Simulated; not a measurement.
# Ga2AsP: tests of the settings, part 3 of 4

The task, for Ga2AsP: relax the cell with several choices of dispersion correction.

DFT PBEsol, scalar-relativistic, plane waves, PAW for the base; runs at other levels say so in their headings and inputs. Earlier steps stand in the parts before. Steps at another level of theory say so in their titles or inputs.

## 5. Relaxation, dispersion correction: D4

Contents of input.yaml:

```yaml
crystal:
  lattice:
    - [1.965109438, 1.134556463, 6.4172648725]
    - [-1.965109438, 1.134556463, 6.4172648725]
    - [0.0, -2.2691129261, 6.4172648725]
  atoms:
    - { symbol: Ga, position: [0.9975557, 0.9975557, 0.9975557] }
    - { symbol: Ga, position: [0.50249104, 0.50249104, 0.50249104] }
    - { symbol: P, position: [0.62501978, 0.62501978, 0.62501978] }
    - { symbol: As, position: [0.12493347, 0.12493347, 0.12493347] }
basis:
  ecutwfc: 420
kpoints:
  mp_grid: { grid: [12, 12, 12] }
hamiltonian:
  xc: pbesol
  dispersion: d4
scf:
  occupations: { method: gaussian, width: 0.02 }
output:
  forces: true
  stress: true
  eigenvalues: true
  write_density: true
  write_potential: true
  elf: true
  volumetric_format: npy
relax:
  adjacent_minimum: "off"
  f_tol: 0.01
  max_steps: 60
  cell: { stress_tol: 0.05 }
```

Launch:

```sh
dft run input.yaml --threads 1 --pin off --max-ram 2560MiB --backend cpu --events-out ev --progress --plain --runs-dir out
```

What it wrote:

```text
Warning: RAYON_NUM_THREADS=1 ignored (pool sized by the plan → 1); use --threads N
basis.fft_grid_basis auto: the FFT boxes are laid along the combinations [[1, -1, 0], [0, 1, 0], [0, -1, 1]] of the cell's own vectors, 3.930, 6.807 and 3.930 Å long. The dense box has 27×48×27 points. Along the cell's own vectors, as sized, it would have 48×48×48, 3.16 times as many. Of the 6 symmetry operations that the crystal satisfies within crystal.symmetry.tolerance (time reversal apart; of a slab, those that keep its plane) the dense box along the cell's own vectors carries 6, and the one as laid loses 4 of those. basis.fft_grid_basis: typed keeps the cell's own vectors: state it where this run's energies or levels are differenced outside the engine with another run's, or held beside a run that keeps those vectors. Those combinations have planes normal to reciprocal vector 3, as the cell's own vectors have. Each planar average written beside output.write_density, output.write_potential has a row for each plane of the box: 27. The volumetric files lie along those combinations, not along the cell's own vectors: a cube or XSF file states them, and fields.json those of NumPy files.
Engine: dft, x86_64-unknown-linux-gnu
Pseudopotentials: kind: paw
Pseudopotential: Ga, paw, valence charge 13, recommended cutoff 420 eV (normal), Ga.paw
Pseudopotential: P, paw, valence charge 5, recommended cutoff 420 eV (normal), P.paw
Pseudopotential: As, paw, valence charge 15, recommended cutoff 420 eV (normal), As.paw
Functional definition: PBEsol
  exchange = pbesol_x
  correlation = pbesol_c
Crystal: 4 atoms, lattice volume = 85.845 Å³
Basis set: ecut = 420 eV, 1701 PW (Γ), FFT grids on a1−a2, a2, −a2+a3, exchange–correlation on 54×96×54 points (8 copies of the dense FFT grid, shifted against one another)
Bands: 28, of which v1, the nominal top of the filled ones, is band 23 counted from 1 (22 counted from 0)
Symmetry: 6 space group operations
Space group: R3m (ITA 160), of the structure as read, at distance tolerance 4.4e-5 Å
k-points: 189 of 1728 (time reversal used)
Non-local potential: Ga, projectors of the file, l = 0: 2, l = 1: 2, l = 2: 3, l = 3: 1
Non-local potential: P, projectors of the file, l = 0: 2, l = 1: 2, l = 2: 2
Non-local potential: As, projectors of the file, l = 0: 2, l = 1: 2, l = 2: 3, l = 3: 1
PAW form: soft (Blöchl's): semilocal exchange-correlation on the pseudo side does not see the compensation charge
PAW frozen core: Ga, regenerated for the run's functional, and the local potential with it (the file was generated under x = pbe(κ = 0.804, μ = 0.2195149727645171), c = pbe(β = 0.06672455060314922))
PAW frozen core: P, regenerated for the run's functional, and the local potential with it (the file was generated under x = pbe(κ = 0.804, μ = 0.2195149727645171), c = pbe(β = 0.06672455060314922))
PAW frozen core: As, regenerated for the run's functional, and the local potential with it (the file was generated under x = pbe(κ = 0.804, μ = 0.2195149727645171), c = pbe(β = 0.06672455060314922))
PAW one-centre angular grid: Ga, 590 points (default); XC on 64 Gauss nodes
PAW one-centre angular grid: P, 110 points (default); XC on 64 Gauss nodes
PAW one-centre angular grid: As, 590 points (default); XC on 64 Gauss nodes
Initial density: superposition of atomic densities (neutral atoms: chi_scale 0, normalization atom), corrected by the library's trained network
Initial wavefunctions: pseudopotential atomic-orbital guess
Functional: x = pbesol(κ = 0.804, μ = 0.12345679012345678), c = pbesol(β = 0.046)
SCF iter   1: F=—  HF=-13041.840608 eV  |F-HF|=—  |Δ(HF+E_count)|=         —  Δρ=4.10e-3  dr2=2.52e-2  ethr=1.77e-3  ⟨swp⟩=6.9  Hψ=23743  notcnv=0
preconditioner: auto → Resta (q_TF=auto, 2.459 Å⁻¹)  ε∞=3.9  [insulator: Δε(μ)=0.938 eV  Ē_g=14.187 eV  σ=0.020 eV  W_gap=1.00  n_scr=22 (ndim 8)  ℏωp=24.0 eV  f_vac=0.043  D(μ)=0.00/eV (n_scr^D=0)  ε∞_Penn≈3.9]
SCF iter   2: F=—  HF=-13041.831764 eV  |F-HF|=—  |Δ(HF+E_count)|=   8.84e-3  Δρ=2.02e-3  dr2=5.13e-3  ethr=5.47e-5  ⟨swp⟩=2.8  Hψ=8926  notcnv=0  defer=189
SCF iter   3: F=—  HF=-13041.831053 eV  |F-HF|=—  |Δ(HF+E_count)|=   7.11e-4  Δρ=7.35e-4  dr2=5.32e-4  ethr=1.12e-5  ⟨swp⟩=2.1  Hψ=9279  notcnv=0  defer=189
SCF iter   4: F=—  HF=-13041.830933 eV  |F-HF|=—  |Δ(HF+E_count)|=   1.20e-4  Δρ=3.25e-4  dr2=1.58e-4  ethr=1.16e-6  ⟨swp⟩=2.0  Hψ=8794  notcnv=0  defer=189
SCF iter   5: F=—  HF=-13041.830961 eV  |F-HF|=—  |Δ(HF+E_count)|=   2.73e-5  Δρ=1.10e-4  dr2=1.49e-5  ethr=3.43e-7  ⟨swp⟩=2.0  Hψ=8505  notcnv=0  defer=189
SCF iter   6: F=—  HF=-13041.830974 eV  |F-HF|=—  |Δ(HF+E_count)|=   1.34e-5  Δρ=2.41e-5  dr2=5.12e-7  ethr=3.25e-8  ⟨swp⟩=3.0  Hψ=10682  notcnv=0  defer=189
SCF iter   7: F=—  HF=-13041.830975 eV  |F-HF|=—  |Δ(HF+E_count)|=   7.67e-7  Δρ=8.15e-6  dr2=5.67e-8  ethr=2.17e-10  ⟨swp⟩=14.2  Hψ=50375  notcnv=0
SCF iter   8: F=-13041.830975 eV  HF=-13041.830975 eV  |F-HF|=7.26e-9  |Δ(HF+E_count)|=   1.88e-8  Δρ=2.34e-6  dr2=2.95e-9  ethr=1.23e-10  ⟨swp⟩=8.1  Hψ=36509  notcnv=0
SCF 1 converged in 8 iterations: F = -13041.830975 eV  dr2 = 2.95e-9
relax step   1: F+E_penalty+E_count = -13041.83097479 eV  Δ(F+E_penalty+E_count) = +0.000e0 eV  max|allowed force component| = 2.528e-2 eV/Å  Δτ_max = 0.0000 Å  P = -2.054 GPa  Ω = 85.845 Å³  (8 SCF iters, dr2 threshold 1.00e-7 eV, accepted)
Crystal: 4 atoms, lattice volume = 84.031 Å³
Initial density: handed on by an earlier stage of this run
Initial wavefunctions: those handed on with the density
iter 1 solved again at ethr=2.23e-6 eV; its pass at ethr=3.10e-3 eV (dr2=1.03e-3 eV) is discarded
SCF iter   1: F=—  HF=-13041.845989 eV  |F-HF|=—  |Δ(HF+E_count)|=         —  Δρ=9.81e-4  dr2=1.06e-3  ethr=2.23e-6  ⟨swp⟩=2.2  Hψ=29021  notcnv=0
preconditioner: auto → Resta (q_TF=auto, 2.468 Å⁻¹)  ε∞=3.9  [insulator: Δε(μ)=1.064 eV  Ē_g=14.287 eV  σ=0.020 eV  W_gap=1.00  n_scr=22 (ndim 8)  ℏωp=24.3 eV  f_vac=0.024  D(μ)=0.00/eV (n_scr^D=0)  ε∞_Penn≈3.9]
SCF iter   2: F=—  HF=-13041.845823 eV  |F-HF|=—  |Δ(HF+E_count)|=   1.66e-4  Δρ=5.63e-4  dr2=3.46e-4  ethr=2.23e-6  ⟨swp⟩=1.7  Hψ=5487  notcnv=0
SCF iter   3: F=—  HF=-13041.845791 eV  |F-HF|=—  |Δ(HF+E_count)|=   3.21e-5  Δρ=1.14e-4  dr2=1.66e-5  ethr=7.52e-7  ⟨swp⟩=2.0  Hψ=6538  notcnv=0
SCF iter   4: F=—  HF=-13041.845796 eV  |F-HF|=—  |Δ(HF+E_count)|=   4.61e-6  Δρ=6.21e-5  dr2=3.24e-6  ethr=3.60e-8  ⟨swp⟩=2.0  Hψ=9654  notcnv=0
SCF iter   5: F=—  HF=-13041.845795 eV  |F-HF|=—  |Δ(HF+E_count)|=   2.42e-7  Δρ=2.46e-5  dr2=4.26e-7  ethr=7.05e-9  ⟨swp⟩=2.0  Hψ=9654  notcnv=0
SCF iter   6: F=-13041.845796 eV  HF=-13041.845796 eV  |F-HF|=3.79e-8  |Δ(HF+E_count)|=   5.15e-7  Δρ=7.97e-6  dr2=4.85e-8  ethr=8.70e-10  ⟨swp⟩=10.8  Hψ=41620  notcnv=0
SCF 2 converged in 6 iterations: F = -13041.845796 eV  dr2 = 4.85e-8
  Residual-converged pass: ⟨swp⟩=1.0  Hψ=6051  notcnv=0  max |occ|·‖R‖ = 7.1e-9 eV (tolerance 1.0e-8 eV)  dr2=4.85e-8  dr2_onsite=8.28e-8  max |Δocc| = 1.6e-316
relax step   2: F+E_penalty+E_count = -13041.84579577 eV  Δ(F+E_penalty+E_count) = -1.482e-2 eV  max|allowed force component| = 3.097e-2 eV/Å  Δτ_max = 0.0041 Å  P = -0.452 GPa  Ω = 84.031 Å³  energy of the carried Pulay correction = +3.936e-4 eV  (6 SCF iters, dr2 threshold 4.00e-7 eV, accepted)
Crystal: 4 atoms, lattice volume = 83.532 Å³
Basis set: ecut = 420 eV, 1665 PW (Γ), FFT grids on a1−a2, a2, −a2+a3, exchange–correlation on 54×96×54 points (8 copies of the dense FFT grid, shifted against one another)
iter 1 solved again at ethr=2.86e-7 eV; its pass at ethr=3.10e-3 eV (dr2=1.31e-4 eV) is discarded
SCF iter   1: F=—  HF=-13041.846660 eV  |F-HF|=—  |Δ(HF+E_count)|=         —  Δρ=3.74e-4  dr2=1.35e-4  ethr=2.86e-7  ⟨swp⟩=3.0  Hψ=27895  notcnv=0
preconditioner: auto → Resta (q_TF=auto, 2.470 Å⁻¹)  ε∞=3.9  [insulator: Δε(μ)=1.091 eV  Ē_g=14.309 eV  σ=0.020 eV  W_gap=1.00  n_scr=22 (ndim 8)  ℏωp=24.4 eV  f_vac=0.025  D(μ)=0.00/eV (n_scr^D=0)  ε∞_Penn≈3.9]
SCF iter   2: F=—  HF=-13041.846635 eV  |F-HF|=—  |Δ(HF+E_count)|=   2.47e-5  Δρ=1.97e-4  dr2=3.55e-5  ethr=2.86e-7  ⟨swp⟩=2.0  Hψ=5929  notcnv=0
SCF iter   3: F=—  HF=-13041.846632 eV  |F-HF|=—  |Δ(HF+E_count)|=   3.61e-6  Δρ=4.81e-5  dr2=2.90e-6  ethr=7.72e-8  ⟨swp⟩=2.4  Hψ=7510  notcnv=0
SCF iter   4: F=—  HF=-13041.846632 eV  |F-HF|=—  |Δ(HF+E_count)|=   5.74e-7  Δρ=2.76e-5  dr2=5.27e-7  ethr=6.30e-9  ⟨swp⟩=2.0  Hψ=8704  notcnv=0
SCF iter   5: F=-13041.846632 eV  HF=-13041.846632 eV  |F-HF|=5.14e-8  |Δ(HF+E_count)|=   3.00e-7  Δρ=9.50e-6  dr2=6.03e-8  ethr=8.70e-10  ⟨swp⟩=11.0  Hψ=47791  notcnv=0
SCF 3 converged in 5 iterations: F = -13041.846632 eV  dr2 = 6.03e-8
relax step   3: F+E_penalty+E_count = -13041.84663183 eV  Δ(F+E_penalty+E_count) = -8.361e-4 eV  max|allowed force component| = 5.437e-3 eV/Å  Δτ_max = 0.0028 Å  P = +0.024 GPa  Ω = 83.532 Å³  energy of the carried Pulay correction = +5.035e-4 eV  (5 SCF iters, dr2 threshold 4.00e-7 eV, accepted)
Initial wavefunctions: pseudopotential atomic-orbital guess (no wavefunctions were taken with the density)
iter 1 solved again at ethr=5.43e-7 eV; its pass at ethr=3.10e-3 eV (dr2=2.50e-4 eV) is discarded
SCF iter   1: F=—  HF=-13041.846138 eV  |F-HF|=—  |Δ(HF+E_count)|=         —  Δρ=3.00e-5  dr2=2.34e-7  ethr=5.43e-7  ⟨swp⟩=3.1  Hψ=35908  notcnv=0
eigensolver tolerance schedule: the retry pair's looser diagonalisation over-reported the residual by 1067.87 of it (diagonalisation noise at 0.23 of the residual, at the tolerance the schedule requests for it); recorded, not acted on — ethr = c·dr2/N_el stays at c = 1.0e-1
preconditioner: auto → Resta (q_TF=auto, 2.470 Å⁻¹)  ε∞=3.9  [insulator: Δε(μ)=1.088 eV  Ē_g=14.308 eV  σ=0.020 eV  W_gap=1.00  n_scr=22 (ndim 8)  ℏωp=24.4 eV  f_vac=0.026  D(μ)=0.00/eV (n_scr^D=0)  ε∞_Penn≈3.9]
SCF iter   2: F=—  HF=-13041.846139 eV  |F-HF|=—  |Δ(HF+E_count)|=   1.26e-8  Δρ=2.42e-5  dr2=2.07e-7  ethr=5.08e-10  ⟨swp⟩=3.1  Hψ=11208  notcnv=0
SCF iter   3: F=—  HF=-13041.846139 eV  |F-HF|=—  |Δ(HF+E_count)|=   7.09e-8  Δρ=5.58e-6  dr2=1.29e-8  ethr=4.49e-10  ⟨swp⟩=2.0  Hψ=8247  notcnv=0
SCF iter   4: F=—  HF=-13041.846139 eV  |F-HF|=—  |Δ(HF+E_count)|=   6.55e-9  Δρ=1.43e-6  dr2=1.82e-9  ethr=2.80e-11  ⟨swp⟩=2.0  Hψ=8777  notcnv=0
SCF iter   5: F=—  HF=-13041.846139 eV  |F-HF|=—  |Δ(HF+E_count)|=   1.29e-9  Δρ=7.14e-7  dr2=4.93e-10  ethr=3.97e-12  ⟨swp⟩=2.0  Hψ=9722  notcnv=0
SCF iter   6: F=—  HF=-13041.846139 eV  |F-HF|=—  |Δ(HF+E_count)|=  6.51e-10  Δρ=2.26e-7  dr2=6.15e-11  ethr=1.07e-12  ⟨swp⟩=2.0  Hψ=9748  notcnv=0
SCF iter   7: F=-13041.846139 eV  HF=-13041.846139 eV  |F-HF|=3.64e-12  |Δ(HF+E_count)|=  5.28e-11  Δρ=8.04e-8  dr2=4.60e-12  ethr=1.00e-12  ⟨swp⟩=6.7  Hψ=26812  notcnv=0
SCF 4 converged in 7 iterations: F = -13041.846139 eV  dr2 = 4.60e-12
relax step   4: F+E_penalty+E_count = -13041.84613857 eV  Δ(F+E_penalty+E_count) = +4.933e-4 eV  max|allowed force component| = 5.547e-3 eV/Å  Δτ_max = 0.0000 Å  P = +0.023 GPa  Ω = 83.532 Å³  stress off target by 3.14e-2 GPa  SCF on the basis re-selected at this cell (its energy is not comparable with the rows above)  (7 SCF iters)
basis re-selected at this cell: Δ(F+E_penalty+E_count) = +4.933e-4 eV, ΔP = -0.001 GPa vs the last step (what re-selecting the basis moved, of the pressure what is left beyond the Pulay correction that the steps carried, after the strain that the cell walked since its last selection, with what the two solves' SCF thresholds leave and, on support functions, any second-order correction that the steps lacked; it is no measure of the basis error at this ecutwfc). This SCF's stress stands 3.14e-2 GPa from its target on what of the cell is left free (relax.cell.stress_tol is 5.00e-2 GPa) and its largest allowed force component is 5.55e-3 eV/Å (relax.f_tol is 1.00e-2 eV/Å): within both
SCF converged after 7 iterations
Free energy (F): -13041.846139 eV
Harris-Foulkes:  -13041.846139 eV  (|F-HF|=3.64e-12)
Internal energy: -13041.846139 eV  (E = F + TS)
E sigma→0 (E₀):  -13041.846139 eV
Fermi energy:    8.521153 eV
--- Per-component energies (eV) ---
  E_band       = -365.782022
  E_kinetic    = 406.872683
  E_local      = -6333.093016  (includes V_loc(G=0)·N_el)
  E_nonlocal   = 217.705007
  E_hartree    = 3099.551664
  E_xc         = -277.664420
  E_vxc        = -257.426099  (∫ρ·V_xc dr)
  E_paw        = -6246.124800  (= ΣΔE_a)
  E_vpaw       = -598.943715  (= ΣTr[D̂ρ^β])
  E_aug_tail   = -0.000206  (compensation charges beyond the density's cutoff)
  E_ewald      = -3910.854172
  E_disp       = -0.977359  (pairwise vdW)
  E_core_change = 2.738480  (= ΣΔE_core)
  E_smearing   = -0.000000  (= −TS)
  E_closure    = -0.000000  (closes the sum)
  Σ components = -13041.846139   (vs F -13041.846139, Δ=0.00e0)
--- Forces (eV/Å), atoms counted from 1 ---
  atom   1  Ga     0.00000000    -0.00000000     0.00554660
  atom   2  Ga     0.00000000     0.00000000    -0.00431248
  atom   3  P     -0.00000000    -0.00000000     0.00217802
  atom   4  As     0.00000000     0.00000000    -0.00341224
  max |Σ_I F_I| component: 9.25e-8 eV/Å
--- Stress (GPa, compression-positive) ---
        0.018869       0.000000       0.000000
        0.000000       0.018869      -0.000000
        0.000000      -0.000000       0.031371
  P = ⅓ Tr σ = 0.0230 GPa (0.230 kbar)
--- Band table (eV; the first three rows and the last of 189) ---
  k-point 0: bands = ["-27.1048", "-27.1015", "-27.1015", "-27.0903", "-27.0903", "-6.9709", "-6.9019", "-6.9019", "-6.8229", "-6.8229", "-6.7967", "-6.7416", "-6.7416", "-6.6623", "-6.6623", "-4.9444", "-2.9194", "1.0539", "6.6234", "6.6234", "7.8603", "7.9771", "7.9771", "9.0650", "9.2712", "11.5801", "11.5801", "11.6816"]
  k-point 1: bands = ["-27.1047", "-27.1016", "-27.1015", "-27.0903", "-27.0902", "-6.9708", "-6.9051", "-6.8994", "-6.8242", "-6.8223", "-6.7961", "-6.7442", "-6.7394", "-6.6637", "-6.6622", "-4.8619", "-2.8645", "1.1090", "6.0013", "6.5185", "7.0629", "7.7113", "7.7665", "9.6600", "9.9542", "11.4764", "11.8665", "11.9379"]
  k-point 2: bands = ["-27.1045", "-27.1016", "-27.1013", "-27.0904", "-27.0900", "-6.9719", "-6.9126", "-6.8929", "-6.8274", "-6.8204", "-6.7972", "-6.7478", "-6.7337", "-6.6676", "-6.6620", "-4.6199", "-2.7083", "1.2509", "4.9221", "5.7277", "6.2637", "7.2938", "7.2980", "10.2821", "10.6282", "11.3443", "12.3240", "12.5478"]
  k-point 188: bands = ["-27.1048", "-27.1015", "-27.1015", "-27.0903", "-27.0903", "-6.9619", "-6.9003", "-6.9003", "-6.8202", "-6.8202", "-6.8139", "-6.7452", "-6.7452", "-6.6630", "-6.6630", "-4.3082", "-4.0336", "3.6375", "3.9318", "6.8670", "6.8670", "7.5031", "7.5031", "9.4419", "9.9490", "12.2535", "12.2535", "12.7919"]
--- Relaxed structure (3 steps of the walk, 3 accepted, 1 SCFs on fresh bases) ---
  F+E_penalty+E_count = -13041.84613857 eV   max|allowed force component| = 5.547e-3 eV/Å   (the final SCF, on the basis selected at the relaxed cell)
  cell:  # Å, volume = 83.5321 Å³
    - [1.9468222770855188, 1.1239983657231607, 6.362245047143694]
    - [-1.9468222770855188, 1.1239983657231607, 6.362245047143694]
    - [-1.1640108090590311e-33, -2.247996731495893, 6.362245047134936]
  atoms:
    - { symbol: Ga, position: [0.9974489062985655, 0.9974489062985655, 0.9974489062985654] }
    - { symbol: Ga, position: [0.5026295207907906, 0.5026295207907906, 0.5026295207907905] }
    - { symbol: P, position: [0.6251773766787203, 0.6251773766787203, 0.6251773766787202] }
    - { symbol: As, position: [0.12474418623192364, 0.12474418623192364, 0.12474418623192363] }
```

It took 3.2 min on 1 thread of Intel Xeon Platinum 8375C at 2.90GHz (Ice Lake), shared host; peak memory 0.7 GiB.

Step by step:

```
step  E - E(step 1) (eV/cell)  largest force component (eV/Å)  pressure (GPa)  volume (Å³)
   1                   0.0000                          0.0253           -2.05        85.84
   2                  -0.0148                          0.0310           -0.45        84.03
   3                  -0.0157                          0.0054            0.02        83.53
   4                  -0.0152                          0.0055            0.02        83.53
```

Step 1 is the start. Step 4 repeats the geometry before it on a plane-wave basis chosen anew for that cell, so its energy need not be comparable with the rows above.

Lengths and angles in the start's conventional setting:

|  | before | after | change |
| --- | --- | --- | --- |
| a (Å) | 3.930 | 3.894 | -0.9 % |
| b (Å) | 3.930 | 3.894 | -0.9 % |
| c (Å) | 19.252 | 19.087 | -0.9 % |
| volume (Å³/atom) | 21.46 | 20.88 | -2.7 % |
| shortest distance (Å) | 2.359 | 2.339 | -0.8 % |
| space group (0.01 Å) | R3m | R3m | same |

Forces and stress were held to the start's 6 operations: a distortion of lower symmetry was not tested.

Axes a, b and c in the maps are those of this run's conventional cell (a, b, c = 3.894, 3.894, 19.087 Å).

Density in a lattice plane of the grid's cell (edges 3.89 and 19.09 Å, at 0.000 of the third edge), which holds Ga and P and As.

Values in e/Å³, 12 rows by 6 columns:
```
 0.06  0.06  0.11  0.14  0.11  0.07
 0.03  0.07  0.24  0.42  0.24  0.07
 0.02  0.04  0.11  0.18  0.11  0.04
 0.55  0.43  0.23  0.20  0.23  0.44
 0.79  0.44  0.11  0.04  0.11  0.44
50.84  1.72  0.25  0.17  0.25  1.72
 0.05  0.06  0.11  0.15  0.11  0.06
 0.03  0.06  0.23  0.41  0.23  0.06
 0.02  0.04  0.11  0.18  0.11  0.04
 1.03  0.48  0.24  0.21  0.24  0.47
 1.24  0.48  0.11  0.04  0.11  0.48
50.97  1.72  0.23  0.16  0.23  1.72
```
Columns run along the first of these edges and rows up along the second, over one cell in 6 and 12 even steps from the bottom left corner. Atoms in the plane (fractional): Ga at (1.00, 1.00), Ga at (1.00, 0.50), P at (0.00, 0.63), As at (1.00, 0.12).

ELF in the same plane.

Ten even steps from ' ' (0.01) to '@' (0.84):
```
::--######--
    ::--::  
  ..======..
  ::##@@##::
    ==**==  
==--::::::--
::@@##::##@@
++%%++..++%%
====..  ..==
--::++**++..
::--##**##--
    ::--::  
    --==--  
  ..##@@%%..
    --**--  
==--::::::--
--####--####
--##++..++##
++++..  ..++
++..++**++..
```
Columns run along the first of these edges and rows up along the second, over one cell in 6 and 20 even steps from the bottom left corner. Atoms in the plane (fractional): Ga at (1.00, 1.00), Ga at (1.00, 0.50), P at (0.00, 0.63), As at (1.00, 0.12).

Both are smooth fields of the valence electrons: close to the nuclei they are not physical.

The highest ELF values outside the cores: 0.91 on the P–Ga line, 0.8 Å from P; 0.78 on the As–Ga line, 1.1 Å from As.

Result: -3260.4615 eV/atom at zero smearing, volume 20.88 Å³/atom and a gap of 1.09 eV on the mesh.

(Part 3 of 4 ends here.)
